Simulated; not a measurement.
**MnPt3: convergence and cost**

This session on MnPt3 sets out to sweep the length of the Broyden history.

Program: an electronic-structure code. Level of theory: DFT r2SCAN, scalar-relativistic, plane waves, PAW. These are calculated values, not measurements.

2 further runs of the same task are left out: 1 that didn't finish, 1 set aside as unsound or not needed. Runs told in other sessions of the task aren't counted.

### 1 The starting structure

It takes space group Pm-3m (No. 221, cubic). The conventional cell has a = 3.897 Å, b = 3.897 Å, c = 3.897 Å, α = 90.00°, β = 90.00°, γ = 90.00°. Around Mn (site symmetry m-3m) lie 12 Pt at 2.76 Å. Pt (site symmetry 4/mmm) is surrounded by 4 Mn at 2.76 Å and 8 Pt at 2.76 Å.

Structure file:

```cif
data_structure
_symmetry_space_group_name_H-M 'Pm-3m'
_symmetry_Int_Tables_number 221
_cell_length_a 3.8970
_cell_length_b 3.8970
_cell_length_c 3.8970
_cell_angle_alpha 90.000
_cell_angle_beta 90.000
_cell_angle_gamma 90.000
_cell_volume 59.18
loop_
_atom_site_label
_atom_site_type_symbol
_atom_site_symmetry_multiplicity
_atom_site_Wyckoff_symbol
_atom_site_fract_x
_atom_site_fract_y
_atom_site_fract_z
_atom_site_occupancy
Mn1 Mn 1 a 0.00000 0.00000 0.00000 1
Pt1 Pt 3 c 0.00000 0.50000 0.50000 1
```

The structure comes from the Crystallography Open Database; it is used as listed.

### 2 The base run, which the others are set against

File input.yaml:

```yaml
crystal:
  lattice:
    - [3.897, 0.0, 0.0]
    - [0.0, 3.897, 0.0]
    - [0.0, 0.0, 3.897]
  atoms:
    - { symbol: Mn, position: [0.0, 0.0, 0.0], spin: 4.45 }
    - { symbol: Pt, position: [0.0, 0.5, 0.5], spin: 0.27 }
    - { symbol: Pt, position: [0.5, 0.0, 0.5], spin: 0.27 }
    - { symbol: Pt, position: [0.5, 0.5, 0.0], spin: 0.27 }
basis:
  ecutwfc: 500
kpoints:
  mp_grid: { grid: [12, 12, 12] }
hamiltonian:
  xc: r2scan
scf:
  occupations: { method: gaussian, width: 0.1 }
output:
  forces: true
  stress: true
  eigenvalues: true
  populations: true
magnetization:
  spin_polarized: true
```


### 3 Length of the Broyden history set to 2

File input.yaml:

```yaml
crystal:
  lattice:
    - [3.897, 0.0, 0.0]
    - [0.0, 3.897, 0.0]
    - [0.0, 0.0, 3.897]
  atoms:
    - { symbol: Mn, position: [0.0, 0.0, 0.0], spin: 4.44 }
    - { symbol: Pt, position: [0.0, 0.5, 0.5], spin: 0.21 }
    - { symbol: Pt, position: [0.5, 0.0, 0.5], spin: 0.21 }
    - { symbol: Pt, position: [0.5, 0.5, 0.0], spin: 0.21 }
basis:
  ecutwfc: 500
kpoints:
  mp_grid: { grid: [12, 12, 12] }
hamiltonian:
  xc: r2scan
scf:
  occupations: { method: gaussian, width: 0.1 }
  mixing: { ndim: 2, algorithm: broyden }
  max_iter: 120
  lower_state_search: "off"
  initial_density: { chi_scale: 0, normalization: atom }
output:
  forces: true
  stress: true
  eigenvalues: true
  populations: true
magnetization:
  spin_polarized: true
```

Run with:

```
$ dft run input.yaml --threads 1 --pin off --max-ram 2560MiB --backend cpu --events-out ev --progress --plain --runs-dir out
```

Standard output:

```text
Warning: RAYON_NUM_THREADS=1 ignored (pool sized by the plan → 1); use --threads N
Engine: dft, x86_64-unknown-linux-gnu
Pseudopotentials: kind: paw
Pseudopotential: Mn, paw, valence charge 15, recommended cutoff 500 eV (meta_gga), Mn.paw
Pseudopotential: Pt, paw, valence charge 18, recommended cutoff 500 eV (meta_gga), Pt.paw
Functional definition: r2SCAN
  parameter k0 = 0.174
  parameter k1 = 0.065
  parameter a1 = 4.9479
  exchange = r2scan_x(k0 = k0, k1 = k1, a1 = a1)
  correlation = r2scan_c
Crystal: 4 atoms, lattice volume = 59.182 Å³
Basis set: ecut = 500 eV, 1503 PW (Γ), exchange–correlation on 120×120×120 points (64 copies of the dense FFT grid, shifted against one another)
Bands: 45, of which v1, the nominal top of the filled ones, is band 35 counted from 1 (34 counted from 0)
Symmetry: 48 space group operations
Space group: Pm-3m (ITA 221), of the structure as read, at distance tolerance 3.9e-5 Å
Magnetic group: BNS 221.92 (UNI 1594), of the structure as read, at distance tolerance 3.9e-5 Å
k-points: 84 of 1728
Non-local potential: Mn, projectors of the file, l = 0: 3, l = 1: 2, l = 2: 3, l = 3: 1
Non-local potential: Pt, projectors of the file, l = 0: 3, l = 1: 2, l = 2: 2, l = 3: 1
PAW form: soft (Blöchl's): semilocal exchange-correlation on the pseudo side does not see the compensation charge
PAW frozen core: Mn, regenerated for the run's functional (the file was generated under x = pbe(κ = 0.804, μ = 0.2195149727645171), c = pbe(β = 0.06672455060314922))
PAW frozen core: Pt, regenerated for the run's functional (the file was generated under x = pbe(κ = 0.804, μ = 0.2195149727645171), c = pbe(β = 0.06672455060314922))
PAW one-centre angular grid: Mn, 590 points (default); XC on 160 Gauss nodes
PAW one-centre angular grid: Pt, 590 points (default); XC on 160 Gauss nodes
Initial density: superposition of atomic densities (neutral atoms: chi_scale 0, normalization atom)
Starting moments: Σ|m| = 5.07 μB on 4 of 4 sites
Initial wavefunctions: pseudopotential atomic-orbital guess
Functional: x = r2scan, c = r2scan; τ floored in thin density (d = 2e-4 eV/Å³)
SCF iter   1: F=-41507.432866 eV  HF=-41517.192342 eV  |F-HF|=9.76e0  |Δ(HF+E_count)|=         —  Δρ=7.63e-2 (↑5.12e-2 ↓7.63e-2)  dr2=1.22e1  dr2_τ=1.33e-1  dr2_m=1.97e-1  M=4.468 μB ∫|m|=4.523 μB  β_m=0.30  ethr=3.10e-3  ⟨swp⟩=5.8  Hψ=25967  notcnv=0  defer=32
preconditioner: auto → Kerker (q_TF=auto, 2.799 Å⁻¹)  [metal: Δε(μ)=0.009 eV  Ē_g=9.619 eV  σ=0.100 eV  W_gap=0.05  n_scr=26 (ndim 2)  ℏωp=29.4 eV  f_vac=0.000  D(μ)=2.15/eV (n_scr^D=18)]
spin=Collinear: Kerker preconditioning applied to the charge; magnetization (m = ρ↑ − ρ↓) channel mixes plain (no charge-response kernel on spin).
SCF iter   2: F=-41515.793608 eV  HF=-41516.135868 eV  |F-HF|=3.42e-1  |Δ(HF+E_count)|=    1.06e0  Δρ=2.68e-2 (↑2.68e-2 ↓2.60e-2)  dr2=1.28e0  dr2_τ=4.58e-2  dr2_m=6.35e-2  M=4.412 μB ∫|m|=4.572 μB  β_m=0.30  ethr=3.10e-3  ⟨swp⟩=2.7  Hψ=13440  notcnv=0  defer=590  κ⁻¹=1.0e0(r=1)
SCF iter   3: F=-41516.222779 eV  HF=-41516.202687 eV  |F-HF|=2.01e-2  |Δ(HF+E_count)|=   6.68e-2  Δρ=1.70e-2 (↑1.58e-2 ↓1.70e-2)  dr2=4.20e-1  dr2_τ=9.92e-3  dr2_m=3.02e-2  M=4.410 μB ∫|m|=4.620 μB  β_m=0.30  ethr=1.86e-3  ⟨swp⟩=2.0  Hψ=9413  notcnv=0  defer=586  κ⁻¹=1.8e-2(r=2)
SCF iter   4: F=-41516.396499 eV  HF=-41516.296957 eV  |F-HF|=9.95e-2  |Δ(HF+E_count)|=   9.43e-2  Δρ=9.28e-3 (↑5.16e-3 ↓9.28e-3)  dr2=3.00e-2  dr2_τ=6.40e-3  dr2_m=1.85e-2  M=4.456 μB ∫|m|=4.692 μB  β_m=0.30  ethr=6.09e-4  ⟨swp⟩=2.0  Hψ=12083  notcnv=0  defer=586  κ⁻¹=2.1e-3(r=2)
SCF iter   5: F=-41516.403583 eV  HF=-41516.367303 eV  |F-HF|=3.63e-2  |Δ(HF+E_count)|=   7.03e-2  Δρ=5.34e-3 (↑4.69e-3 ↓5.34e-3)  dr2=1.77e-2  dr2_τ=9.81e-4  dr2_m=1.00e-2  M=4.448 μB ∫|m|=4.722 μB  β_m=0.30  ethr=4.35e-5  ⟨swp⟩=2.2  Hψ=14418  notcnv=0  defer=590  κ⁻¹=5.5e-2(r=2)
SCF iter   6: F=-41516.417180 eV  HF=-41516.390402 eV  |F-HF|=2.68e-2  |Δ(HF+E_count)|=   2.31e-2  Δρ=3.95e-3 (↑3.25e-3 ↓3.95e-3)  dr2=1.24e-3  dr2_τ=4.45e-4  dr2_m=6.57e-3  M=4.461 μB ∫|m|=4.756 μB  β_m=0.30  ethr=2.56e-5  ⟨swp⟩=2.1  Hψ=13309  notcnv=0  defer=587  κ⁻¹=5.4e-2(r=2)
SCF iter   7: F=-41516.420000 eV  HF=-41516.404595 eV  |F-HF|=1.54e-2  |Δ(HF+E_count)|=   1.42e-2  Δρ=2.79e-3 (↑2.70e-3 ↓2.79e-3)  dr2=2.95e-4  dr2_τ=1.71e-4  dr2_m=3.90e-3  M=4.467 μB ∫|m|=4.782 μB  β_m=0.30  ethr=1.80e-6  ⟨swp⟩=2.0  Hψ=12986  notcnv=0  defer=583  κ⁻¹=2.3e-2(r=2)
SCF iter   8: F=-41516.421531 eV  HF=-41516.412672 eV  |F-HF|=8.86e-3  |Δ(HF+E_count)|=   8.08e-3  Δρ=2.17e-3 (↑2.17e-3 ↓2.12e-3)  dr2=1.67e-4  dr2_τ=9.63e-5  dr2_m=2.39e-3  M=4.473 μB ∫|m|=4.803 μB  β_m=1.20  ethr=4.27e-7  ⟨swp⟩=2.0  Hψ=13232  notcnv=0  defer=583
Mixer restart at iter 8: flushing history
spin-set hold released at iteration 8 (site moments contracting): the magnetisation degrees of freedom join the quasi-Newton model from the next iteration; the mixer history was flushed
SCF iter   9: F=-41516.423699 eV  HF=-41516.420092 eV  |F-HF|=3.61e-3  |Δ(HF+E_count)|=   7.42e-3  Δρ=9.59e-4 (↑9.59e-4 ↓7.90e-4)  dr2=3.13e-4  dr2_τ=4.29e-5  dr2_m=3.48e-4  M=4.497 μB ∫|m|=4.875 μB  β_m=1.20  ethr=2.41e-7  ⟨swp⟩=3.0  Hψ=16534  notcnv=0  defer=583  κ⁻¹=1.0e0(r=1)
SCF iter  10: F=-41516.424194 eV  HF=-41516.422037 eV  |F-HF|=2.16e-3  |Δ(HF+E_count)|=   1.94e-3  Δρ=5.99e-4 (↑5.99e-4 ↓5.11e-4)  dr2=1.06e-4  dr2_τ=2.43e-5  dr2_m=1.17e-4  M=4.517 μB ∫|m|=4.903 μB  β_m=1.20  ethr=2.41e-7  ⟨swp⟩=2.0  Hψ=13225  notcnv=0  defer=583  κ⁻¹=7.3e-2(r=2)
SCF iter  11: F=-41516.424401 eV  HF=-41516.423484 eV  |F-HF|=9.17e-4  |Δ(HF+E_count)|=   1.45e-3  Δρ=3.17e-4 (↑2.64e-4 ↓3.17e-4)  dr2=6.09e-5  dr2_τ=4.50e-6  dr2_m=1.01e-5  M=4.540 μB ∫|m|=4.931 μB  β_m=1.20  ethr=1.53e-7  ⟨swp⟩=2.0  Hψ=13432  notcnv=0  defer=583  κ⁻¹=7.4e-2(r=2)
SCF iter  12: F=-41516.424445 eV  HF=-41516.424199 eV  |F-HF|=2.46e-4  |Δ(HF+E_count)|=   7.15e-4  Δρ=1.56e-4 (↑1.56e-4 ↓1.38e-4)  dr2=1.98e-5  dr2_τ=5.64e-7  dr2_m=9.34e-7  M=4.548 μB ∫|m|=4.940 μB  β_m=1.20  ethr=8.82e-8  ⟨swp⟩=2.0  Hψ=12171  notcnv=0  defer=583  κ⁻¹=2.0e-1(r=2)
SCF iter  13: F=-41516.424455 eV  HF=-41516.424419 eV  |F-HF|=3.58e-5  |Δ(HF+E_count)|=   2.20e-4  Δρ=7.66e-5 (↑7.06e-5 ↓7.66e-5)  dr2=5.95e-6  dr2_τ=1.72e-7  dr2_m=3.76e-7  M=4.552 μB ∫|m|=4.946 μB  β_m=1.20  ethr=2.87e-8  ⟨swp⟩=2.0  Hψ=12208  notcnv=0  defer=583  κ⁻¹=9.7e-2(r=2)
SCF iter  14: F=-41516.424457 eV  HF=-41516.424450 eV  |F-HF|=6.97e-6  |Δ(HF+E_count)|=   3.06e-5  Δρ=4.36e-5 (↑4.36e-5 ↓3.94e-5)  dr2=1.76e-6  dr2_τ=9.17e-8  dr2_m=3.77e-7  M=4.553 μB ∫|m|=4.947 μB  β_m=1.20  ethr=8.63e-9  ⟨swp⟩=2.0  Hψ=12749  notcnv=0  defer=583  κ⁻¹=8.7e-2(r=2)
SCF iter  15: F=-41516.424457 eV  HF=-41516.424446 eV  |F-HF|=1.12e-5  |Δ(HF+E_count)|=   3.67e-6  Δρ=2.31e-5 (↑2.31e-5 ↓2.11e-5)  dr2=5.87e-7  dr2_τ=1.90e-8  dr2_m=6.20e-8  M=4.553 μB ∫|m|=4.946 μB  β_m=1.20  ethr=2.55e-9  ⟨swp⟩=2.0  Hψ=12761  notcnv=0  defer=583  κ⁻¹=1.3e-1(r=2)
SCF iter  16: F=-41516.424458 eV  HF=-41516.424451 eV  |F-HF|=6.74e-6  |Δ(HF+E_count)|=   4.77e-6  Δρ=1.83e-5 (↑1.54e-5 ↓1.83e-5)  dr2=4.19e-7  dr2_τ=7.56e-9  dr2_m=8.58e-9  M=4.552 μB ∫|m|=4.946 μB  β_m=1.20  ethr=8.51e-10  ⟨swp⟩=2.0  Hψ=11163  notcnv=0  defer=583  κ⁻¹=5.9e-2(r=2)
SCF iter  17: F=-41516.424458 eV  HF=-41516.424457 eV  |F-HF|=1.40e-6  |Δ(HF+E_count)|=   5.59e-6  Δρ=1.04e-5 (↑1.04e-5 ↓9.80e-6)  dr2=1.75e-7  dr2_τ=1.62e-9  dr2_m=1.68e-9  M=4.552 μB ∫|m|=4.946 μB  β_m=1.20  ethr=6.08e-10  ⟨swp⟩=2.0  Hψ=12441  notcnv=0  defer=583  κ⁻¹=4.4e-1(r=2)
SCF iter  18: F=-41516.424458 eV  HF=-41516.424458 eV  |F-HF|=2.74e-7  |Δ(HF+E_count)|=   1.21e-6  Δρ=5.05e-6 (↑3.49e-6 ↓5.05e-6)  dr2=2.03e-8  dr2_τ=1.13e-9  dr2_m=3.85e-9  M=4.552 μB ∫|m|=4.945 μB  β_m=1.20  ethr=1.45e-10  ⟨swp⟩=9.9  Hψ=35891  notcnv=0  κ⁻¹=4.8e-2(r=2)
SCF iter  19: F=-41516.424458 eV  HF=-41516.424458 eV  |F-HF|=1.86e-7  |Δ(HF+E_count)|=   9.83e-8  Δρ=3.15e-6 (↑2.50e-6 ↓3.15e-6)  dr2=1.24e-8  dr2_τ=3.61e-10  dr2_m=7.96e-10  M=4.552 μB ∫|m|=4.945 μB  β_m=1.20  ethr=2.95e-11  ⟨swp⟩=3.1  Hψ=19332  notcnv=0  κ⁻¹=2.6e-2(r=2)
SCF iter  20: F=-41516.424458 eV  HF=-41516.424458 eV  |F-HF|=3.20e-8  |Δ(HF+E_count)|=   1.63e-7  Δρ=1.58e-6 (↑1.58e-6 ↓1.46e-6)  dr2=5.51e-9  dr2_τ=4.09e-11  dr2_m=1.10e-10  M=4.552 μB ∫|m|=4.945 μB  ethr=1.80e-11  ⟨swp⟩=4.3  Hψ=22877  notcnv=0
SCF 1 converged in 20 iterations: F = -41516.424458 eV  dr2 = 5.51e-9
this state was not tested for a lower state beside it, because the mixer in use, unlike msr1, does not test its closes by its own steps (another_mixer; see scf.mixing.algorithm and scf.lower_state_search)
SCF converged after 20 iterations
Magnetization: 4.5519 μB (36.7759 up, 32.2241 down)
Absolute magnetization: 4.9490 μB (∫|ρ↑−ρ↓|, with the PAW one-centre terms)
Spin contamination: 0.2745 ħ² per cell (⟨S²⟩ above its minimum at these occupations)
Per-site moments (μB) at R_I (Å): [(4.038903981343953, 1.1366829895921402), (0.19404145846458432, 1.1366829895921402), (0.19404145846458368, 1.1366829895921402), (0.1940414584645847, 1.1366829895921402)]
Free energy (F): -41516.424458 eV
Harris-Foulkes:  -41516.424458 eV  (|F-HF|=3.20e-8)
Internal energy: -41516.409283 eV  (E = F + TS)
E sigma→0 (E₀):  -41516.416870 eV
Entropy (-TS):   -0.015175 eV (-3.794 meV/atom)
Fermi energy:    21.323190 eV
--- Per-component energies (eV) ---
  E_band       = -699.721441
  E_kinetic    = 2216.666453
  E_local      = -6265.677875  (includes V_loc(G=0)·N_el)
  E_nonlocal   = 854.931827
  E_hartree    = 2404.709067
  E_xc         = -860.868303
  E_vxc        = -1175.749066  (∫ρ·V_xc dr)
  E_paw        = -29754.861592  (= ΣΔE_a)
  E_vpaw       = -1215.521452  (= ΣTr[D̂ρ^β])
  E_aug_tail   = 0.000481  (compensation charges beyond the density's cutoff)
  E_vtau       = 76.208975  (kinetic-family band-sum trace: ∫τ·v_τ [+ j·A + Jᵃ·Aᵃ] dr)
  E_ewald      = -10110.331814
  E_core_change = -0.977526  (= ΣΔE_core)
  E_smearing   = -0.015175  (= −TS)
  E_closure    = -0.000000  (closes the sum)
  Σ components = -41516.424458   (vs F -41516.424458, Δ=0.00e0)
--- Forces (eV/Å), atoms counted from 1 ---
  atom   1  Mn    -0.00000000     0.00000000     0.00000000
  atom   2  Pt     0.00000000     0.00000000     0.00000000
  atom   3  Pt    -0.00000000    -0.00000000    -0.00000000
  atom   4  Pt     0.00000000     0.00000000    -0.00000000
  max |Σ_I F_I| component: 5.76e-29 eV/Å
--- Stress (GPa, compression-positive) ---
        2.125184       0.000000       0.000000
       -0.000000       2.125184       0.000000
        0.000000       0.000000       2.125184
  P = ⅓ Tr σ = 2.1252 GPa (21.252 kbar)
--- Band table (eV; the first three rows and the last of 168) ---
  k-point 0 ↑: bands = ["-79.2540", "-79.2125", "-79.2125", "-63.4375", "-33.0830", "-33.0830", "-33.0830", "-32.8196", "-32.8196", "-32.8196", "-32.7147", "-32.7147", "-32.7147", "-30.9072", "-30.9072", "-30.9072", "11.2838", "14.1037", "14.6260", "14.6260", "14.8437", "14.8437", "14.8437", "17.6479", "17.6479", "17.6479", "19.3004", "19.3004", "20.6681", "20.6681", "20.7377", "20.7377", "20.7377", "21.3417", "21.8639", "21.8639", "21.8639", "23.2582", "23.2582", "23.2582", "30.1139", "30.1139", "31.9357", "32.9426", "32.9426"]
  k-point 1 ↑: bands = ["-79.2534", "-79.2131", "-79.2125", "-63.4375", "-33.0794", "-33.0794", "-33.0769", "-32.8205", "-32.8205", "-32.8198", "-32.7210", "-32.7172", "-32.7172", "-30.9079", "-30.9075", "-30.9075", "11.3784", "14.1648", "14.6573", "14.6990", "14.8788", "14.8995", "14.8995", "17.5950", "17.6879", "17.6879", "19.2513", "19.3167", "20.5040", "20.5040", "20.5748", "20.6399", "20.7351", "21.2591", "21.4847", "21.4847", "21.8642", "22.7910", "23.8242", "23.8242", "30.0637", "30.3130", "32.0664", "32.9965", "32.9965"]
  k-point 2 ↑: bands = ["-79.2516", "-79.2150", "-79.2125", "-63.4375", "-33.0692", "-33.0692", "-33.0592", "-32.8237", "-32.8237", "-32.8205", "-32.7395", "-32.7239", "-32.7239", "-30.9098", "-30.9083", "-30.9083", "11.6572", "14.3390", "14.7433", "14.9112", "14.9819", "15.0658", "15.0658", "17.4433", "17.8072", "17.8072", "19.1102", "19.3632", "19.8641", "19.8641", "20.3080", "20.5446", "20.7285", "20.9789", "20.9789", "21.0334", "21.7133", "21.8648", "24.8504", "24.8504", "29.9241", "30.2358", "32.8862", "32.8862", "33.0841"]
  k-point 83 ↓: bands = ["-79.0551", "-79.0551", "-79.0551", "-57.7553", "-33.0110", "-32.7985", "-32.7985", "-32.7985", "-32.5385", "-32.5385", "-32.4749", "-32.4749", "-32.4749", "-25.2594", "-25.2594", "-25.2594", "14.4348", "14.4348", "14.4348", "14.5228", "17.4591", "17.4591", "17.4591", "18.4331", "18.4331", "18.4331", "19.2718", "19.2718", "20.9738", "20.9738", "20.9738", "21.0437", "21.7115", "21.7115", "21.7115", "23.9366", "23.9366", "23.9366", "24.5451", "24.5451", "27.8634", "27.8634", "27.8634", "30.5748", "36.8756"]
--- Löwdin populations: 4 sites ---
  site symbol       q [e]    m [muB]
     0     Mn     14.3470     4.1214
     1     Pt     18.0030     0.1813
     2     Pt     18.0030     0.1813
     3     Pt     18.0030     0.1813
  spilling = 0.009332 (of n_electrons = 69.000000)
```

It took 39 s on 1 thread of AMD EPYC 9R45 (Zen 5), shared host; peak memory 0.8 GiB.

Result: -10379.1042 eV/atom at zero smearing, pressure 2.13 GPa and no gap on the mesh. Site moments in spheres: Mn +4.04, Pt +0.19 (×3) μB; cell moment 4.55 μB. The log warns that the state wasn't tested for a lower one.

[end of part 1 of 4]
